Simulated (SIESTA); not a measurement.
W3N4:

```
W N
1.0
     4.12200    0.00000    0.00000
     0.00000    4.12200    0.00000
     0.00000    0.00000    4.12200
W N
3 4
Cartesian
  2.0610 0.0000 2.0610
  0.0000 2.0610 2.0610
  2.0610 2.0610 0.0000
  0.0000 0.0000 2.0610
  0.0000 2.0610 0.0000
  2.0610 0.0000 0.0000
  2.0610 2.0610 2.0610
```

```yaml
Program: SIESTA 5.4.2
Task: single point
Functional: PBEsol
Potentials_or_basis: PseudoDojo 0.4 standard (PBEsol files)
Basis: DZP (energy shift 0.003 Ry; two zetas on semicore shells)
Grid_cutoff: 800 Ry
Energy_shift: 0.003 Ry
k_mesh: 7 × 7 × 7
Occupations: fermi-dirac, width 0.05 eV
Spin: no spin polarisation
```

On this cell: pressure 32.0 GPa; largest force zero by symmetry; band gap on the k mesh none (metal or under the smearing width).

The same run follows on a disturbed copy (atoms moved at random, drawn with an rms of 0.05 Å):

```
W N
1.0
     4.12200    0.00000    0.00000
     0.00000    4.12200    0.00000
     0.00000    0.00000    4.12200
W N
3 4
Direct
  0.50537 0.01290 0.50513
  0.00126 0.48702 0.48869
  0.49546 0.49159 0.99393
  0.00102 0.00809 0.50621
  0.99340 0.49801 0.99808
  0.50816 0.98322 0.00139
  0.48746 0.50295 0.50691
```

Question: What does the disturbed cell give?

Answer: The energy (extrapolated to zero smearing) moves by +5.2 meV/atom; pressure 33.7 GPa; largest force 1.773 eV/Å; band gap on the k mesh none (metal or under the smearing width).

Forces in eV/Å, atoms in the order of the input:
```
W    0.323  0.206 -0.104
W   -0.961  0.544 -0.058
W    0.141 -0.772  0.820
N    0.216 -1.574 -0.208
N    0.087 -0.101 -0.244
N   -0.310  0.099  0.380
N    0.503  1.599 -0.578
```

Stress tensor (GPa, compression positive):
```
32.44  0.10  1.01
 0.10 36.69  0.05
 1.01  0.05 31.83
```

Caveats: short orbitals over semicore shells can move pressures by several GPa; the basis of atomic orbitals isn't converged, which shifts pressures, moduli and gaps; the pressure on the cell as given is tens of GPa (some runs).

Timing: of two timed runs behind this (PBEsol single point; inputs of 7 atoms), the shorter took 2.6 min of wall time and the longer 2.7 min, on one thread of Arm Neoverse V2. Launch command: `siesta W3N4.fdf > W3N4.out 2>&1`. The hosts were shared, so the times are rough.
